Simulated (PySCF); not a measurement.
# C3H6Si (SMILES C=C[C][SiH3]): U-r2SCAN/def2-SVPD

Aim: the vertical ionisation energy of C3H6Si at U-r2SCAN/def2-SVPD, from 2 runs. Input form: a Python script.

The calculation is run with PySCF 2.14.0.

### Step 1. The structure to begin with

The species is C3H6Si (10 atoms), meant as a triplet with charge 0. SMILES: `C=C[C][SiH3]`. Geometry: relaxed at GFN2-xTB.

Bond lengths: C1–C2 1.372 Å, C2–C3 1.352 Å, C3–Si4 1.819 Å, C1–H5 1.076 Å, C1–H6 1.075 Å, C2–H7 1.095 Å, Si4–H8 1.470 Å, Si4–H9 1.466 Å, Si4–H10 1.469 Å. Some angles: C1–C2–C3 125.8°, C2–C3–Si4 156.2°, C1–C2–H7 116.6°, C3–C2–H7 117.6°, C2–C1–H5 120.8°, C2–C1–H6 121.5°, C3–Si4–H8 110.5°, C3–Si4–H9 108.3°, C3–Si4–H10 110.2°, H5–C1–H6 117.8°.

### Step 2. A single-point energy at U-r2SCAN/def2-SVPD

mol.xyz

```xyz
10
C3H6Si
C      0.133790     2.231320    -0.031950
C      0.436360     0.948760    -0.413440
C     -0.102790    -0.177730     0.103260
Si    -0.358920    -1.970110     0.282260
H     -0.589400     2.419420     0.741740
H      0.606670     3.079820    -0.492090
H      1.181630     0.835850    -1.207360
H     -0.788670    -2.559540    -0.993930
H     -1.402190    -2.187930     1.289370
H      0.883510    -2.619840     0.722140
```

calc.py

```python
from pyscf import gto, dft

molecule = gto.M(
    atom='mol.xyz',
    spin=2,
    verbose=4,
    max_memory=1860,
    basis='def2-svpd',
)

myscf = dft.UKS(molecule)
myscf.xc = 'r2scan'
myscf.grids.level = 4
myscf.conv_tol = 1e-10
myscf.kernel()
if not myscf.converged:
    myscf = myscf.newton().run(myscf.mo_coeff, myscf.mo_occ)

etot = myscf.e_tot
print(f'total energy: {etot:.8f} hartree')
```

Command:

```sh
$ OMP_NUM_THREADS=1 python calc.py
```

What it wrote:

```text
PySCF version 2.14.0

[INPUT] num. atoms = 10
[INPUT] num. electrons = 38
[INPUT] charge = 0
[INPUT] spin (= nelec alpha-beta = 2S) = 2
[INPUT] symmetry False subgroup None
[INPUT] Mole.unit = angstrom
[INPUT] Symbol           X                Y                Z      unit          X                Y                Z       unit  Magmom
[INPUT]  1 C      0.133790000000   2.231320000000  -0.031950000000 AA    0.252826458206   4.216583696265  -0.060376749680 Bohr   0.0
[INPUT]  2 C      0.436360000000   0.948760000000  -0.413440000000 AA    0.824600891715   1.792896557942  -0.781288368940 Bohr   0.0
[INPUT]  3 C     -0.102790000000  -0.177730000000   0.103260000000 AA   -0.194244948344  -0.335861024119   0.195133119623 Bohr   0.0
[INPUT]  4 Si    -0.358920000000  -1.970110000000   0.282260000000 AA   -0.678260500629  -3.722968335267   0.533394095920 Bohr   0.0
[INPUT]  5 H     -0.589400000000   2.419420000000   0.741740000000 AA   -1.113804577819   4.572041180295   1.401685455635 Bohr   0.0
[INPUT]  6 H      0.606670000000   3.079820000000  -0.492090000000 AA    1.146440147990   5.820016312958  -0.929915328637 Bohr   0.0
[INPUT]  7 H      1.181630000000   0.835850000000  -1.207360000000 AA    2.232957080570   1.579527581218  -2.281579733755 Bohr   0.0
[INPUT]  8 H     -0.788670000000  -2.559540000000  -0.993930000000 AA   -1.490370302661  -4.836829604869  -1.878255486989 Bohr   0.0
[INPUT]  9 H     -1.402190000000  -2.187930000000   1.289370000000 AA   -2.649755074604  -4.134588479720   2.436556173230 Bohr   0.0
[INPUT] 10 H      0.883510000000  -2.619840000000   0.722140000000 AA    1.669591928314  -4.950780090181   1.364646823593 Bohr   0.0

nuclear repulsion = 132.557862906062
number of shells = 58
number of NR pGTOs = 192
number of NR cGTOs = 132
basis = def2-svpd
ecp = {}

******** <class 'pyscf.dft.uks.UKS'> ********
method = UKS
initial guess = minao
damping factor = 0
level_shift factor = 0
DIIS = <class 'pyscf.scf.diis.CDIIS'>
diis_start_cycle = 1
diis_space = 8
diis_damp = 0
SCF conv_tol = 1e-10
SCF conv_tol_grad = None
SCF max_cycles = 50
direct_scf = True
direct_scf_tol = 1e-13
number electrons alpha = 20  beta = 18
XC library pyscf.dft.libxc version 7.0.0
    S. Lehtola, C. Steigemann, M. J.T. Oliveira, and M. A.L. Marques.,  SoftwareX 7, 1–5 (2018)
XC functionals = r2scan
    J. W. Furness, A. D. Kaplan, J. Ning, J. P. Perdew, and J. Sun.,  J. Phys. Chem. Lett. 11, 8208-8215 (2020)
    J. W. Furness, A. D. Kaplan, J. Ning, J. P. Perdew, and J. Sun.,  J. Phys. Chem. Lett. 11, 9248-9248 (2020)
    J. W. Furness, A. D. Kaplan, J. Ning, J. P. Perdew, and J. Sun.,  J. Phys. Chem. Lett. 11, 8208-8215 (2020)
    J. W. Furness, A. D. Kaplan, J. Ning, J. P. Perdew, and J. Sun.,  J. Phys. Chem. Lett. 11, 9248-9248 (2020)
radial grids:
    Treutler-Ahlrichs [JCP 102, 346 (1995); DOI:10.1063/1.469408] (M4) radial grids

becke partition: Becke, JCP 88, 2547 (1988); DOI:10.1063/1.454033
pruning grids: <function nwchem_prune>
grids dens level: 4
symmetrized grids: False
atomic radii adjust function: <function treutler_atomic_radii_adjust>
small_rho_cutoff = 0
Set gradient conv threshold to 1e-05
tot grids = 208992
init E= -407.091320936841
[... the frontier-level lines of each cycle are left out ...]


cycle= 1 E= -406.979584344181  delta_E= 0.112  |g|= 0.21  |ddm|= 3.05
cycle= 2 E= -406.974858488845  delta_E= 0.00473  |g|= 0.247  |ddm|= 0.89
cycle= 3 E= -407.011074632503  delta_E= -0.0362  |g|= 0.0487  |ddm|= 0.403
cycle= 4 E= -407.011990420812  delta_E= -0.000916  |g|= 0.0426  |ddm|= 0.212
cycle= 5 E= -407.01322990656  delta_E= -0.00124  |g|= 0.012  |ddm|= 0.0906
cycle= 6 E= -407.013360763136  delta_E= -0.000131  |g|= 0.00724  |ddm|= 0.0372
cycle= 7 E= -407.013398858253  delta_E= -3.81e-05  |g|= 0.00257  |ddm|= 0.0164
cycle= 8 E= -407.013404757407  delta_E= -5.9e-06  |g|= 0.000662  |ddm|= 0.00783
cycle= 9 E= -407.01340516275  delta_E= -4.05e-07  |g|= 0.000165  |ddm|= 0.00251
cycle= 10 E= -407.01340518806  delta_E= -2.53e-08  |g|= 4.45e-05  |ddm|= 0.000636
cycle= 11 E= -407.013405190208  delta_E= -2.15e-09  |g|= 1.69e-05  |ddm|= 0.000176
cycle= 12 E= -407.013405190519  delta_E= -3.11e-10  |g|= 5.41e-06  |ddm|= 8.25e-05
cycle= 13 E= -407.013405190545  delta_E= -2.56e-11  |g|= 2.09e-06  |ddm|= 2.29e-05
Extra cycle  E= -407.013405190545  delta_E= -2.27e-13  |g|= 2.59e-06  |ddm|= 1.14e-05
converged SCF energy = -407.013405190545  <S^2> = 2.0588889  2S+1 = 3.0390057
total energy: -407.01340519 hartree
```

Wall time 2.2 min (1 thread of Arm Neoverse V1, shared host); peak memory 0.86 GiB.

### Step 3. The doublet cation, same level

calc.py

```python
from pyscf import gto, dft

mol = gto.Mole()
mol.atom = '''
C      0.252826     4.216584    -0.060377
C      0.824601     1.792897    -0.781288
C     -0.194245    -0.335861     0.195133
Si    -0.678261    -3.722968     0.533394
H     -1.113805     4.572041     1.401685
H      1.146440     5.820016    -0.929915
H      2.232957     1.579528    -2.281580
H     -1.490370    -4.836830    -1.878255
H     -2.649755    -4.134588     2.436556
H      1.669592    -4.950780     1.364647
'''
mol.unit = 'bohr'
mol.verbose = 3
mol.max_memory = 1860
mol.spin = 1
mol.charge = 1
mol.basis = 'def2-svpd'
mol.build()

ks = dft.UKS(mol)
ks.xc = 'r2scan'
ks.conv_tol = 1e-10
ks.grids.level = 4
ks.kernel()
if not ks.converged:
    ks = ks.newton().run(ks.mo_coeff, ks.mo_occ)

e_tot = ks.e_tot
print('Final energy', e_tot)
```

Command:

```sh
$ OMP_NUM_THREADS=1 python calc.py
```

What it wrote:

```text
converged SCF energy = -406.709338517322  <S^2> = 0.7643928  2S+1 = 2.0143414
Final energy -406.7093385173223
```

It took 3.6 min on 1 thread of Arm Neoverse V1, shared host; peak memory 0.86 GiB.

### Step 4. Summary of results

Level: U-r2SCAN/def2-SVPD.

| quantity | value |
| --- | --- |
| triplet C3H6Si: total energy | -407.01341 Eh |
| triplet C3H6Si: dipole moment | 0.72 D |
| triplet C3H6Si: HOMO energy (highest over α and β) | -5.45 eV |
| triplet C3H6Si: LUMO energy (lowest over α and β) | -2.87 eV |
| triplet C3H6Si: ⟨S²⟩ | 2.059 |
| doublet cation: total energy | -406.70934 Eh |
| doublet cation: HOMO energy (highest over α and β) | -11.86 eV |
| doublet cation: LUMO energy (lowest over α and β) | -10.89 eV |
| doublet cation: ⟨S²⟩ | 0.764 |
| vertical ionisation energy (to the doublet cation) | 8.274 eV |

In words: The vertical ionisation energy comes to 8.27 eV (191 kcal/mol).
